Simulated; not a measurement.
## Molecular dynamics of Li11Hf4O14

Input file:

```yaml
accuracy: low
crystal:
  lattice:
    - [5.329825, 0.0, 0.0]
    - [0.0, 6.02744, 0.0]
    - [-3.543668, 0.0, 9.711607]
  atoms:
    - { symbol: Li, position: [0.7928117, 0.2798131, 0.6427214] }
    - { symbol: Li, position: [0.1599163, 0.9953896, 0.624078] }
    - { symbol: Li, position: [0.8400837, 0.4953896, 0.875922] }
    - { symbol: Li, position: [0.2151752, 0.2353091, 0.8622271] }
    - { symbol: Li, position: [0.2071883, 0.7798131, 0.8572786] }
    - { symbol: Li, position: [0.7928117, 0.2201869, 0.1427214] }
    - { symbol: Li, position: [0.7848248, 0.7646909, 0.1377729] }
    - { symbol: Li, position: [0.1599163, 0.5046104, 0.124078] }
    - { symbol: Li, position: [0.8400837, 0.0046104, 0.375922] }
    - { symbol: Li, position: [0.2151752, 0.2646909, 0.3622271] }
    - { symbol: Li, position: [0.2071883, 0.7201869, 0.3572786] }
    - { symbol: Hf, position: [0.2706825, 0.5063629, 0.6333119] }
    - { symbol: Hf, position: [0.7293175, 0.0063629, 0.8666881] }
    - { symbol: Hf, position: [0.2706825, 0.9936371, 0.1333119] }
    - { symbol: Hf, position: [0.7293175, 0.4936371, 0.3666881] }
    - { symbol: O, position: [0.5, 0.5, 0.5] }
    - { symbol: O, position: [0.0099877, 0.2656363, 0.5033476] }
    - { symbol: O, position: [0.9602257, 0.0075418, 0.7454702] }
    - { symbol: O, position: [0.4807905, 0.7778955, 0.7372746] }
    - { symbol: O, position: [0.5192095, 0.2778955, 0.7627255] }
    - { symbol: O, position: [0.0397743, 0.5075418, 0.7545298] }
    - { symbol: O, position: [0.9900123, 0.7656363, 0.9966524] }
    - { symbol: O, position: [0.5, 0.0, 0.0] }
    - { symbol: O, position: [0.0099877, 0.2343637, 0.0033476] }
    - { symbol: O, position: [0.9602257, 0.4924582, 0.2454702] }
    - { symbol: O, position: [0.4807905, 0.7221045, 0.2372746] }
    - { symbol: O, position: [0.5192095, 0.2221045, 0.2627255] }
    - { symbol: O, position: [0.0397743, 0.9924582, 0.2545298] }
    - { symbol: O, position: [0.9900123, 0.7343637, 0.4966524] }
basis:
  ecutwfc: 420.0
kpoints:
  mp_grid: { grid: [2, 2, 1] }
hamiltonian:
  xc: pbe
  dispersion: d3bj
scf:
  occupations: { method: fermi_dirac, width: 0.05 }
  lower_state_search: "off"
md:
  timestep: 1
  n_steps: 210
  ensemble: nvt_langevin
  temperature: 900.0
  initial_velocities: maxwell_boltzmann
  seed: 494689
  friction: 0.01
```

Run as:

```bash
$ dft run input.yaml --threads 2 --pin off --max-ram 5120MiB --backend cpu --events-out ev --progress --plain --runs-dir out
```

It starts from an unrelaxed structure (largest force component 1.00 eV/Å).

Output, in part (step lines):

```
md step     0: t =     0.00 fs  T =   869.0 K  F+E_penalty+E_count = -73126.09123408 eV  E_kin = 3.257352 eV  (16 SCF iters)
[... lines left out ...]
```

The steps, from the saved trajectory:

```csv
time (fs),T (K),potential energy less start (eV)
0,869,0.000
7,607,0.612
14,427,1.630
21,350,2.111
28,453,1.911
35,594,1.537
42,717,1.449
49,683,1.803
56,586,1.946
63,631,1.724
70,735,1.593
77,707,1.884
84,587,2.011
91,550,2.073
98,639,2.106
105,824,1.917
112,915,1.963
119,926,2.351
126,864,2.462
133,754,2.784
140,659,2.949
147,869,2.684
154,1096,2.621
161,951,2.969
168,967,2.995
175,1007,2.919
182,1023,2.938
189,984,3.040
196,1083,2.967
203,997,3.379
210,892,3.796
```

All steps were run. A run of 0.21 ps of so small a system gives no equilibrium averages. Limits of this set-up: coarse k mesh, odd electron count without spin, no spin, though dangling bonds at a vacancy may carry it, a small cell, in which the defect meets its images, a typed lattice constant that wasn't relaxed here, low accuracy level.

Mean squared displacements from the first frame to the last, about the centre of mass: Li 0.13 Å², Hf 0.05 Å², O 0.28 Å².

Last frame:

```xyz
29
Lattice="5.3298 0.0000 0.0000 0.0000 6.0274 0.0000 -3.5437 0.0000 9.7116" Properties=species:S:1:pos:R:3
Li 1.828 1.752 6.465
Li -1.428 5.976 6.271
Li 1.299 2.812 8.502
Li -1.803 1.490 8.532
Li -1.564 4.448 8.670
Li 3.689 1.616 1.173
Li 3.343 4.756 1.375
Li 0.356 2.946 0.840
Li 3.199 0.000 3.536
Li -0.239 1.820 3.184
Li -0.175 4.720 3.857
Hf -0.869 3.007 6.227
Hf 0.861 -0.265 8.327
Hf 0.889 6.114 1.337
Hf 2.516 3.167 3.675
O 0.941 3.072 5.027
O -1.679 1.734 4.735
O 2.600 -0.146 7.468
O 0.051 3.941 8.107
O -0.057 1.145 6.979
O -2.414 2.703 7.410
O 1.811 4.556 9.815
O 2.602 0.100 0.227
O -0.258 1.254 -0.023
O 4.110 3.223 2.126
O 1.560 4.860 2.773
O 1.462 1.847 2.276
O -0.671 6.255 2.579
O 3.940 4.628 5.150
```

Time of the run: 23 min on 2 threads of Arm Neoverse V1, with other jobs on the host, peak memory 0.97 GiB.
